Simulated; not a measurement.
# CH4BrOSn (doublet): geometry optimisation

Aim: relax a generated start of CH4BrOSn (doublet) and see which bonds hold.

Program: an electronic-structure code, Gaussian basis. Level of theory: UKS PBE0/def2-SVP. These are calculated values, not measurements.

## (1) The starting structure

8 atoms, charge 0, spin multiplicity 2.

Atoms are counted from 1 here; the program's logs count them from 0.

Bond lengths: C1–O2 1.341 Å, C1–H5 1.172 Å, C1–H6 1.117 Å, C1–H7 1.089 Å, O2–Sn3 1.971 Å, Sn3–Br4 2.514 Å, Sn3–H8 1.755 Å. Angles: O2–C1–H5 112.3°, O2–C1–H6 114.4°, O2–C1–H7 111.0°, H5–C1–H6 107.0°, H5–C1–H7 103.3°, H6–C1–H7 108.2°, C1–O2–Sn3 106.9°, O2–Sn3–Br4 111.2°, O2–Sn3–H8 110.1°, Br4–Sn3–H8 109.2°.

The start is a generated structure. Sticks and bond lists go by distance. No spin-orbit coupling is included. Elements past krypton take def2 core potentials. 

## (2) Relaxation

File in.yaml:

```yaml
crystal:
  periodic: [false, false, false]
  atoms:
    - {symbol: C, position_ang: [-1.367400, -0.293600, 0.145200]}
    - {symbol: O, position_ang: [-0.387600, -1.110100, -0.269100]}
    - {symbol: Sn, position_ang: [1.287600, -0.073900, -0.204200]}
    - {symbol: Br, position_ang: [1.209300, 1.881300, -1.782900]}
    - {symbol: H, position_ang: [-1.498400, 0.636000, -0.556200]}
    - {symbol: H, position_ang: [-1.234000, 0.096300, 1.183200]}
    - {symbol: H, position_ang: [-2.336800, -0.786900, 0.089700]}
    - {symbol: H, position_ang: [2.648900, -1.099400, -0.624300]}
basis:
  gaussian: {orbitals: def2-SVP}
magnetization: {spin_polarized: true, initial_magnetization: 1}
hamiltonian: {xc: pbe0}
relax: {f_tol: 0.01, max_steps: 150}
```

Started as:

```sh
dft run in.yaml --threads 1 --pin off --events-out ev --progress --plain --max-ram 16896MiB --backend cuda --devices 0, --max-vram 18GiB
```

The program printed:

```text
Functional definition: PBE0
  name "PBE0"
  cite "Adamo & Barone, J. Chem. Phys. 110, 6158 (1999) doi:10.1063/1.478522"
  cite "Perdew, Burke & Ernzerhof, Phys. Rev. Lett. 77, 3865 (1996) doi:10.1103/PhysRevLett.77.3865"
  parent pbe
  parameter a = 0.25
  parameter kappa = 0.804
  parameter beta = 0.06672455060314922
  exchange = (1 - a)*pbe_x(kappa = kappa, mu = beta*pi^2/3) + a*exact_x
  correlation = pbe_c(beta = beta)
1222 factors; integrals over basis functions are off by at most 3.4e-4 eV
mean field evaluation 1: about -78999.3466 eV, gradient 3.4e1 eV
mean field evaluation 2: about -78962.3092 eV, gradient 9.3e1 eV
mean field evaluation 4: about -79004.3934 eV, gradient 5.7e0 eV
mean field evaluation 8: about -79004.5651 eV, gradient 1.7e-1 eV
mean field evaluation 16: about -79004.5654 eV, gradient 1.6e-4 eV
mean field -79004.56535904 eV, -2903.3642257269 hartree, gradient 3.9e-5 eV, S^2 0.753782; 0 other end points of the search recorded, 0 dependent functions left out
the calculation of the forces begins
reference -79004.56538767 eV, -2903.3642267790 hartree; 38, 37 occupied and 68, 69 virtual orbitals, 1222 factors
relax step   1: F+E_penalty+E_count = -79004.56535904 eV  Δ(F+E_penalty+E_count) = +0.000e0 eV  max|allowed force component| = 2.832e0 eV/Å  Δτ_max = 0.0000 Å  (32 SCF iters, accepted)
these checks for a lower state are left out or cut short: starts, cluster_reference, orbital_swaps, neighbouring_geometries, increment
1222 factors; integrals over basis functions are off by at most 3.5e-4 eV
mean field -79004.89403681 eV, -2903.3763044121 hartree, gradient 4.2e-5 eV, S^2 0.754762; 0 other end points of the search recorded, 0 dependent functions left out
the calculation of the forces begins
reference -79004.89406562 eV, -2903.3763054710 hartree; 38, 37 occupied and 68, 69 virtual orbitals, 1222 factors
relax step   2: F+E_penalty+E_count = -79004.89403681 eV  Δ(F+E_penalty+E_count) = -3.287e-1 eV  max|allowed force component| = 1.067e0 eV/Å  Δτ_max = 0.1949 Å  (33 SCF iters, accepted)
these checks for a lower state are left out or cut short: starts, cluster_reference, orbital_swaps, neighbouring_geometries, increment
1222 factors; integrals over basis functions are off by at most 3.4e-4 eV
mean field evaluation 32: about -79004.9615 eV, gradient 1.7e-5 eV
mean field -79004.96145604 eV, -2903.3787820231 hartree, gradient 1.9e-5 eV, S^2 0.755202; 0 other end points of the search recorded, 0 dependent functions left out
the calculation of the forces begins
reference -79004.96148509 eV, -2903.3787830908 hartree; 38, 37 occupied and 68, 69 virtual orbitals, 1222 factors
relax step   3: F+E_penalty+E_count = -79004.96145604 eV  Δ(F+E_penalty+E_count) = -6.742e-2 eV  max|allowed force component| = 3.910e-1 eV/Å  Δτ_max = 0.1381 Å  (34 SCF iters, accepted)
these checks for a lower state are left out or cut short: starts, cluster_reference, orbital_swaps, neighbouring_geometries, increment
1222 factors; integrals over basis functions are off by at most 3.3e-4 eV
mean field -79004.97942730 eV, -2903.3794424548 hartree, gradient 1.9e-5 eV, S^2 0.755096; 0 other end points of the search recorded, 0 dependent functions left out
the calculation of the forces begins
reference -79004.97945639 eV, -2903.3794435239 hartree; 38, 37 occupied and 68, 69 virtual orbitals, 1222 factors
relax step   4: F+E_penalty+E_count = -79004.97942730 eV  Δ(F+E_penalty+E_count) = -1.797e-2 eV  max|allowed force component| = 2.379e-1 eV/Å  Δτ_max = 0.0712 Å  (34 SCF iters, accepted)
these checks for a lower state are left out or cut short: starts, cluster_reference, orbital_swaps, neighbouring_geometries, increment
1222 factors; integrals over basis functions are off by at most 3.3e-4 eV
mean field -79004.98489815 eV, -2903.3796435047 hartree, gradient 2.1e-5 eV, S^2 0.755170; 0 other end points of the search recorded, 0 dependent functions left out
the calculation of the forces begins
reference -79004.98492713 eV, -2903.3796445700 hartree; 38, 37 occupied and 68, 69 virtual orbitals, 1222 factors
relax step   5: F+E_penalty+E_count = -79004.98489815 eV  Δ(F+E_penalty+E_count) = -5.471e-3 eV  max|allowed force component| = 1.198e-1 eV/Å  Δτ_max = 0.0610 Å  (34 SCF iters, accepted)
these checks for a lower state are left out or cut short: starts, cluster_reference, orbital_swaps, neighbouring_geometries, increment
1222 factors; integrals over basis functions are off by at most 3.3e-4 eV
mean field -79004.98595434 eV, -2903.3796823193 hartree, gradient 1.5e-5 eV, S^2 0.755240; 0 other end points of the search recorded, 0 dependent functions left out
the calculation of the forces begins
reference -79004.98598340 eV, -2903.3796833870 hartree; 38, 37 occupied and 68, 69 virtual orbitals, 1222 factors
relax step   6: F+E_penalty+E_count = -79004.98595434 eV  Δ(F+E_penalty+E_count) = -1.056e-3 eV  max|allowed force component| = 6.112e-2 eV/Å  Δτ_max = 0.0422 Å  (35 SCF iters, accepted)
these checks for a lower state are left out or cut short: starts, cluster_reference, orbital_swaps, neighbouring_geometries, increment
1222 factors; integrals over basis functions are off by at most 3.3e-4 eV
mean field -79004.98783720 eV, -2903.3797515131 hartree, gradient 1.4e-5 eV, S^2 0.755283; 0 other end points of the search recorded, 0 dependent functions left out
the calculation of the forces begins
reference -79004.98786616 eV, -2903.3797525773 hartree; 38, 37 occupied and 68, 69 virtual orbitals, 1222 factors
relax step   7: F+E_penalty+E_count = -79004.98783720 eV  Δ(F+E_penalty+E_count) = -1.883e-3 eV  max|allowed force component| = 5.282e-2 eV/Å  Δτ_max = 0.0298 Å  (36 SCF iters, accepted)
these checks for a lower state are left out or cut short: starts, cluster_reference, orbital_swaps, neighbouring_geometries, increment
1222 factors; integrals over basis functions are off by at most 3.3e-4 eV
mean field evaluation 64: about -79004.9882 eV, gradient 1.1e-1 eV
mean field -79004.98827163 eV, -2903.3797674778 hartree, gradient 1.4e-5 eV, S^2 0.755280; 0 other end points of the search recorded, 0 dependent functions left out
the calculation of the forces begins
reference -79004.98830055 eV, -2903.3797685407 hartree; 38, 37 occupied and 68, 69 virtual orbitals, 1222 factors
relax step   8: F+E_penalty+E_count = -79004.98827163 eV  Δ(F+E_penalty+E_count) = -4.344e-4 eV  max|allowed force component| = 2.882e-2 eV/Å  Δτ_max = 0.0185 Å  (36 SCF iters, accepted)
these checks for a lower state are left out or cut short: starts, cluster_reference, orbital_swaps, neighbouring_geometries, increment
1222 factors; integrals over basis functions are off by at most 3.3e-4 eV
mean field -79004.98845376 eV, -2903.3797741710 hartree, gradient 1.4e-5 eV, S^2 0.755301; 0 other end points of the search recorded, 0 dependent functions left out
the calculation of the forces begins
reference -79004.98848265 eV, -2903.3797752328 hartree; 38, 37 occupied and 68, 69 virtual orbitals, 1222 factors
relax step   9: F+E_penalty+E_count = -79004.98845376 eV  Δ(F+E_penalty+E_count) = -1.821e-4 eV  max|allowed force component| = 2.812e-2 eV/Å  Δτ_max = 0.0222 Å  (36 SCF iters, accepted)
these checks for a lower state are left out or cut short: starts, cluster_reference, orbital_swaps, neighbouring_geometries, increment
1222 factors; integrals over basis functions are off by at most 3.3e-4 eV
mean field -79004.98849981 eV, -2903.3797758634 hartree, gradient 2.3e-5 eV, S^2 0.755307; 0 other end points of the search recorded, 0 dependent functions left out
the calculation of the forces begins
reference -79004.98852870 eV, -2903.3797769253 hartree; 38, 37 occupied and 68, 69 virtual orbitals, 1222 factors
relax step  10: F+E_penalty+E_count = -79004.98849981 eV  Δ(F+E_penalty+E_count) = -4.605e-5 eV  max|allowed force component| = 1.992e-2 eV/Å  Δτ_max = 0.0088 Å  (28 SCF iters, accepted)
these checks for a lower state are left out or cut short: starts, cluster_reference, orbital_swaps, neighbouring_geometries, increment
1222 factors; integrals over basis functions are off by at most 3.3e-4 eV
mean field -79004.98853592 eV, -2903.3797771905 hartree, gradient 1.0e-5 eV, S^2 0.755322; 0 other end points of the search recorded, 0 dependent functions left out
the calculation of the forces begins
reference -79004.98856482 eV, -2903.3797782526 hartree; 38, 37 occupied and 68, 69 virtual orbitals, 1222 factors
relax step  11: F+E_penalty+E_count = -79004.98853592 eV  Δ(F+E_penalty+E_count) = -3.611e-5 eV  max|allowed force component| = 7.293e-3 eV/Å  Δτ_max = 0.0140 Å  (29 SCF iters, accepted)
1222 factors; integrals over basis functions are off by at most 3.3e-4 eV
mean field evaluation 96: about -79004.9585 eV, gradient 2.0e-1 eV
mean field -79004.98853592 eV, -2903.3797771905 hartree, gradient 1.0e-5 eV, S^2 0.755322; 1 other end points of the search recorded, 0 dependent functions left out
the calculation of the forces begins
reference -79004.98856482 eV, -2903.3797782526 hartree; 38, 37 occupied and 68, 69 virtual orbitals, 1222 factors
Total energy: -79004.98856482 eV, -2903.3797782526 hartree
Atom 0 at    -1.426178    -0.233836     0.169765 Å, force    -0.003961     0.000866     0.004252 eV/Å
Atom 1 at    -0.199193    -0.892549     0.058639 Å, force     0.007019     0.005993    -0.001657 eV/Å
Atom 2 at     1.576540    -0.003329    -0.127912 Å, force    -0.007293    -0.005497    -0.002147 eV/Å
Atom 3 at     1.219016     1.838592    -1.827193 Å, force     0.002157    -0.002117     0.000753 eV/Å
Atom 4 at    -1.509686     0.646251    -0.495044 Å, force     0.000693    -0.002783    -0.000226 eV/Å
Atom 5 at    -1.630192     0.097673     1.205680 Å, force     0.001130    -0.002769    -0.002751 eV/Å
Atom 6 at    -2.225831    -0.941917    -0.109565 Å, force     0.004843     0.002210    -0.000047 eV/Å
Atom 7 at     2.517125    -1.261186    -0.892970 Å, force    -0.004587     0.004097     0.001822 eV/Å
Dipole moment:     0.086053    -0.087462     0.359154 e Å
```

Wall time 36 s (1 × NVIDIA H100 80GB HBM3 with 1 thread of AMD EPYC 7R13 (Zen 3), shared host); peak host memory 1.6 GiB.

The steps of the relaxation:

| step | energy from step 1 (eV) | largest force component (eV/Å) |
| --- | --- | --- |
| 1 | 0.0000 | 2.8323 |
| 2 | -0.3287 | 1.0667 |
| 3 | -0.3961 | 0.3910 |
| 4 | -0.4141 | 0.2379 |
| 5 | -0.4195 | 0.1198 |
| 6 | -0.4206 | 0.0611 |
| 7 | -0.4225 | 0.0528 |
| 8 | -0.4229 | 0.0288 |
| 9 | -0.4231 | 0.0281 |
| 10 | -0.4231 | 0.0199 |
| 11 | -0.4232 | 0.0073 |

Bond lengths before and after, largest changes first:

| bond | before (Å) | after (Å) | change (Å) |
| --- | --- | --- | --- |
| C1–H5 | 1.172 | 1.106 | -0.066 |
| C1–O2 | 1.341 | 1.397 | +0.056 |
| O2–Sn3 | 1.971 | 1.995 | +0.024 |
| Sn3–Br4 | 2.514 | 2.531 | +0.017 |
| C1–H7 | 1.089 | 1.104 | +0.015 |
| C1–H6 | 1.117 | 1.107 | -0.010 |
| Sn3–H8 | 1.755 | 1.747 | -0.008 |

Mulliken charges at the end point, from the report:

```
atom  value (e)
  C1       0.12
  O2      -0.54
 Sn3       0.67
 Br4      -0.31
  H5       0.04
  H6       0.04
  H7       0.05
  H8      -0.06
```

At the end: Bond lengths: C1–O2 1.397 Å, C1–H5 1.106 Å, C1–H6 1.107 Å, C1–H7 1.104 Å, O2–Sn3 1.995 Å, Sn3–Br4 2.531 Å, Sn3–H8 1.747 Å. Angles: O2–C1–H5 113.2°, O2–C1–H6 112.2°, O2–C1–H7 108.3°, H5–C1–H6 108.1°, H5–C1–H7 107.7°, H6–C1–H7 107.2°, C1–O2–Sn3 125.4°, O2–Sn3–Br4 105.2°, O2–Sn3–H8 101.5°, Br4–Sn3–H8 107.8°.

## (3) What came out

```
                  quantity           value
                     steps              11
             energy gained        0.423 eV
shift from the start (rms)         0.285 Å
              total energy  -79004.9886 eV
             dipole moment          1.82 D
                      ⟨S²⟩           0.755
```

In words: The bonds of the start are those of the end. C1–H5 went from 1.172 to 1.106 Å. No vibrations were run, so this is a stationary point, not a proven minimum, and this spin need not be the ground state's.
